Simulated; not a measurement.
# Cl₂GaH₃OSi: a spread of methods and bases, part 2 of 2

Gaussian basis; the settings change from run to run. Earlier steps stand in the parts before.

### Step 7. B2PLYP/aug-cc-pVTZ

Contents of in.yaml:

```yaml
crystal:
  periodic: [false, false, false]
  atoms:
    - {symbol: Si, position_ang: [-1.145799, -0.148381, 0.888389]}
    - {symbol: O, position_ang: [-0.178420, 0.612935, -0.197542]}
    - {symbol: Ga, position_ang: [1.301444, 0.323809, -1.091395]}
    - {symbol: Cl, position_ang: [2.347716, -1.502144, -0.870406]}
    - {symbol: Cl, position_ang: [2.011961, 1.829700, -2.385335]}
    - {symbol: H, position_ang: [-0.459961, -1.330253, 1.476187]}
    - {symbol: H, position_ang: [-2.389891, -0.595909, 0.211108]}
    - {symbol: H, position_ang: [-1.487050, 0.810253, 1.968994]}
basis:
  gaussian: {orbitals: aug-cc-pVTZ}
hamiltonian: {xc: {name: B2PLYP}}
output: {forces: true}
```

On the command line:

```bash
$ dft run in.yaml --threads 4 --pin off --events-out ev --progress --plain --max-ram 10444MiB
```

The log of the run, cut to the lines that bear on the results:

```text
Functional definition: B2PLYP
  name "B2PLYP"
  cite "Grimme, J. Chem. Phys. 124, 034108 (2006) doi:10.1063/1.2148954"
  cite "Becke, Phys. Rev. A 38, 3098 (1988) doi:10.1103/PhysRevA.38.3098"
  cite "Lee, Yang & Parr, Phys. Rev. B 37, 785 (1988) doi:10.1103/PhysRevB.37.785"
[...]
1880 factors; integrals over basis functions are off by at most 1.1e-3 eV
[...]
mean field -87375.16167442 eV, -3210.9779665232 hartree, gradient 3.7e-6 eV, S^2 0.000000; 0 other end points of the search recorded, 0 dependent functions left out
25 core orbitals not correlated: weight in the atoms' cores, before any rotation towards them, 1.000 or more for the frozen orbitals, at most 0.000 for the correlated occupied ones
reference -87375.16188723 eV, -3210.9779743438 hartree; 20, 20 occupied and 279, 279 virtual orbitals, 1880 factors
second order -30.25734999 eV of doubles, -0.00000000 eV of singles
[...]
Total energy: -87383.33137173 eV, -3211.2781973616 hartree
Atom 0 at    -1.145799    -0.148381     0.888389 Å, force    -0.352750    -0.220033     0.367392 eV/Å
Atom 1 at    -0.178420     0.612935    -0.197542 Å, force     0.164998     0.185060    -0.215526 eV/Å
Atom 2 at     1.301444     0.323809    -1.091395 Å, force    -0.030664     0.030491     0.006952 eV/Å
Atom 3 at     2.347716    -1.502144    -0.870406 Å, force     0.101823    -0.170130     0.016689 eV/Å
Atom 4 at     2.011961     1.829700    -2.385335 Å, force     0.060529     0.137458    -0.115307 eV/Å
Atom 5 at    -0.459961    -1.330253     1.476187 Å, force    -0.052219     0.081033    -0.036540 eV/Å
Atom 6 at    -2.389891    -0.595909     0.211108 Å, force     0.086082     0.029242     0.051429 eV/Å
Atom 7 at    -1.487050     0.810253     1.968994 Å, force     0.022201    -0.073121    -0.075088 eV/Å
Dipole moment:    -0.090091    -0.045085     0.089841 e Å
```

It took 45 s on 4 threads of Arm Neoverse V1, shared host; peak memory 1.5 GiB.

Largest force 0.555 eV/Å, dipole 0.65 D.

### Step 8. r2SCAN0/def2-mTZVP

This run has atoms shaken by 0.15 Å, the search for lower states set to full.

Contents of in.yaml:

```yaml
crystal:
  periodic: [false, false, false]
  atoms:
    - {symbol: Si, position_ang: [-0.933356, -0.080662, 0.755151]}
    - {symbol: O, position_ang: [0.083058, 0.853648, -0.236569]}
    - {symbol: Ga, position_ang: [1.070035, 0.583098, -1.368206]}
    - {symbol: Cl, position_ang: [2.267395, -1.630351, -1.006851]}
    - {symbol: Cl, position_ang: [1.830259, 1.806719, -2.414653]}
    - {symbol: H, position_ang: [-0.425412, -1.264337, 1.482100]}
    - {symbol: H, position_ang: [-2.289221, -0.616437, 0.261463]}
    - {symbol: H, position_ang: [-1.550710, 0.715188, 2.046237]}
basis:
  gaussian: {orbitals: def2-mTZVP}
hamiltonian: {xc: {name: r2SCAN0}}
scf: {lower_state_search: full}
```

Launched as before.

The log of the run, cut to the lines that bear on the results:

```text
Functional definition: r2SCAN0
  name "r2SCAN0"
  cite "Bursch, Neugebauer, Ehlert & Grimme, J. Chem. Phys. 156, 134105 (2022) doi:10.1063/5.0086040"
  cite "Furness, Kaplan, Ning, Perdew & Sun, J. Phys. Chem. Lett. 11, 8208 (2020) doi:10.1021/acs.jpclett.0c02405"
  cite "Furness, Kaplan, Ning, Perdew & Sun, J. Phys. Chem. Lett. 11, 9248 (2020) doi:10.1021/acs.jpclett.0c03077"
  parent r2scan
[...]
1201 factors; integrals over basis functions are off by at most 8.1e-4 eV
[...]
mean field -87393.88365765 eV, -3211.6659867166 hartree, gradient 3.3e-5 eV, S^2 0.000000; 0 other end points of the search recorded, 0 dependent functions left out
reference -87393.88366838 eV, -3211.6659871111 hartree; 45, 45 occupied and 90, 90 virtual orbitals, 1201 factors
Total energy: -87393.88366838 eV, -3211.6659871111 hartree
```

Run time: 4.8 s. Hardware: 4 threads of Arm Neoverse V1, shared host; peak memory 0.36 GiB.

### Step 9. BLYP/ANO-RCC-VTZP

This run has multiplicity 3, density fitting with def2-universal-jkfit.

Contents of in.yaml:

```yaml
crystal:
  periodic: [false, false, false]
  atoms:
    - {symbol: Si, position_ang: [-1.145799, -0.148381, 0.888389]}
    - {symbol: O, position_ang: [-0.178420, 0.612935, -0.197542]}
    - {symbol: Ga, position_ang: [1.301444, 0.323809, -1.091395]}
    - {symbol: Cl, position_ang: [2.347716, -1.502144, -0.870406]}
    - {symbol: Cl, position_ang: [2.011961, 1.829700, -2.385335]}
    - {symbol: H, position_ang: [-0.459961, -1.330253, 1.476187]}
    - {symbol: H, position_ang: [-2.389891, -0.595909, 0.211108]}
    - {symbol: H, position_ang: [-1.487050, 0.810253, 1.968994]}
basis:
  gaussian: {orbitals: ANO-RCC-VTZP, fitting: {mean_field: def2-universal-jkfit}}
magnetization: {spin_polarized: true, initial_magnetization: 2}
hamiltonian: {xc: {name: BLYP}}
output: {forces: true}
```

Same command.

The log of the run, cut to the lines that bear on the results:

```text
Functional definition: BLYP
  name "BLYP"
  cite "Becke, Phys. Rev. A 38, 3098 (1988) doi:10.1103/PhysRevA.38.3098"
  cite "Lee, Yang & Parr, Phys. Rev. B 37, 785 (1988) doi:10.1103/PhysRevB.37.785"
[...]
781 factors; integrals over basis functions are off by at most 5.6e-1 eV
[...]
mean field -88014.99518206 eV, -3234.4914142343 hartree, gradient 2.7e-6 eV, S^2 2.002549; 10 other end points of the search recorded, 0 dependent functions left out
[...]
reference -88014.99559993 eV, -3234.4914295906 hartree; 46, 44 occupied and 171, 173 virtual orbitals, 781 factors
Total energy: -88014.99559993 eV, -3234.4914295906 hartree
Relativity: scalar
Atom 0 at    -1.145799    -0.148381     0.888389 Å, force     0.010942    -0.550806     0.726759 eV/Å
Atom 1 at    -0.178420     0.612935    -0.197542 Å, force    -2.762059     0.949450     1.214169 eV/Å
Atom 2 at     1.301444     0.323809    -1.091395 Å, force     0.361195    -0.062318    -0.175443 eV/Å
Atom 3 at     2.347716    -1.502144    -0.870406 Å, force     1.751914    -2.988121     0.298970 eV/Å
Atom 4 at     2.011961     1.829700    -2.385335 Å, force     1.196045     2.479935    -2.111910 eV/Å
Atom 5 at    -0.459961    -1.330253     1.476187 Å, force    -0.067752    -0.019096     0.019245 eV/Å
Atom 6 at    -2.389891    -0.595909     0.211108 Å, force    -0.278036     0.018516    -0.091190 eV/Å
Atom 7 at    -1.487050     0.810253     1.968994 Å, force    -0.212250     0.172441     0.119400 eV/Å
Dipole moment:    -0.383947    -0.072882     0.296463 e Å
```

Wall time 76 s (4 threads of Arm Neoverse V1, shared host); peak memory 0.72 GiB.

Largest force 3.477 eV/Å, dipole 2.36 D, ⟨S²⟩ 2.003.

### Step 10. B3LYP5/aug-pcseg-2

Changes to in.yaml since step 9:

```diff
@@ -12,5 +12,4 @@
 basis:
-  gaussian: {orbitals: ANO-RCC-VTZP, fitting: {mean_field: def2-universal-jkfit}}
-magnetization: {spin_polarized: true, initial_magnetization: 2}
-hamiltonian: {xc: {name: BLYP}}
+  gaussian: {orbitals: aug-pcseg-2}
+hamiltonian: {xc: {name: B3LYP5}}
 output: {forces: true}
```

The command is unchanged.

The log of the run, cut to the lines that bear on the results:

```text
Functional definition: B3LYP5
  name "B3LYP5"
  cite "Stephens, Devlin, Chabalowski & Frisch, J. Phys. Chem. 98, 11623 (1994) doi:10.1021/j100096a001"
  cite "Becke, Phys. Rev. A 38, 3098 (1988) doi:10.1103/PhysRevA.38.3098"
  cite "Lee, Yang & Parr, Phys. Rev. B 37, 785 (1988) doi:10.1103/PhysRevB.37.785"
  cite "Vosko, Wilk & Nusair, Can. J. Phys. 58, 1200 (1980) doi:10.1139/p80-159"
[...]
1853 factors; their error is unknown
[...]
mean field -87398.88828364 eV, -3211.8499033294 hartree, gradient 3.0e-5 eV, S^2 0.000000; 0 other end points of the search recorded, 0 dependent functions left out
[...]
reference -87398.88863631 eV, -3211.8499162898 hartree; 45, 45 occupied and 279, 279 virtual orbitals, 1853 factors
Total energy: -87398.88863631 eV, -3211.8499162898 hartree
Atom 0 at    -1.145799    -0.148381     0.888389 Å, force    -0.200414    -0.091504     0.190916 eV/Å
Atom 1 at    -0.178420     0.612935    -0.197542 Å, force    -0.135494     0.088729     0.051147 eV/Å
Atom 2 at     1.301444     0.323809    -1.091395 Å, force     0.015694     0.023571    -0.023770 eV/Å
Atom 3 at     2.347716    -1.502144    -0.870406 Å, force     0.178348    -0.297323     0.029071 eV/Å
Atom 4 at     2.011961     1.829700    -2.385335 Å, force     0.108372     0.244769    -0.205432 eV/Å
Atom 5 at    -0.459961    -1.330253     1.476187 Å, force    -0.045105     0.066338    -0.027333 eV/Å
Atom 6 at    -2.389891    -0.595909     0.211108 Å, force     0.063812     0.020958     0.040474 eV/Å
Atom 7 at    -1.487050     0.810253     1.968994 Å, force     0.014787    -0.055536    -0.055074 eV/Å
Dipole moment:    -0.081689    -0.044439     0.083703 e Å
```

Wall time 15 s (4 threads of Arm Neoverse V1, shared host); peak memory 1.5 GiB.

Largest force 0.348 eV/Å, dipole 0.60 D.

### Step 11. The runs in one table

| level | charge | multiplicity | geometry | functions | energy (eV) | time |
| --- | --- | --- | --- | --- | --- | --- |
| RPBE/cc-pVTZ | 0 | 1 | relaxed, point charge | 217 | -87399.882 | 2.5 s |
| B3LYP5/6-31G | 0 | 1 | relaxed | 83 | -87381.131 | 1.9 s |
| B3LYP/cc-pVTZ | 0 | 1 | relaxed | 217 | -87408.032 | 6 s |
| rPW86-PBE/def2-mTZVP | 0 | 1 | shaken | 135 | -87443.561 | 9.5 s |
| RPA/def2-TZVPD | 0 | 1 | relaxed | 256 | -87325.269 | 8 s |
| B2PLYP/aug-cc-pVTZ | 0 | 1 | relaxed | 324 | -87383.331 | 45 s |
| r2SCAN0/def2-mTZVP | 0 | 1 | shaken | 135 | -87393.884 | 4.8 s |
| BLYP/ANO-RCC-VTZP | 0 | 3 | relaxed | 217 | -88014.996 | 76 s |
| B3LYP5/aug-pcseg-2 | 0 | 1 | relaxed | 324 | -87398.889 | 15 s |

### Step 12. Results

What follows sums up all 2 parts.

| quantity | value |
| --- | --- |
| runs | 9 |
| quickest | B3LYP5/6-31G, 1.9 s |
| slowest | BLYP/ANO-RCC-VTZP, 76 s |
| spread of total energies, same state and geometry | 82.8 eV |
| dipole, same state and geometry | 0.60 to 1.84 D |

BLYP/ANO-RCC-VTZP took 39 times as long as B3LYP5/6-31G. The jobs differ in tasks and options as well as level. The totals spread over 83 eV; they can't be compared across methods or bases. At the PBE0-D4/def2-TZVP geometry and in the same state, the sound runs without point charges leave forces up to 2.83 eV/Å (B3LYP5/6-31G), against 58.4 eV/Å where the atoms were moved. At that geometry and state the dipole changes by 207 % between the lowest and highest value.
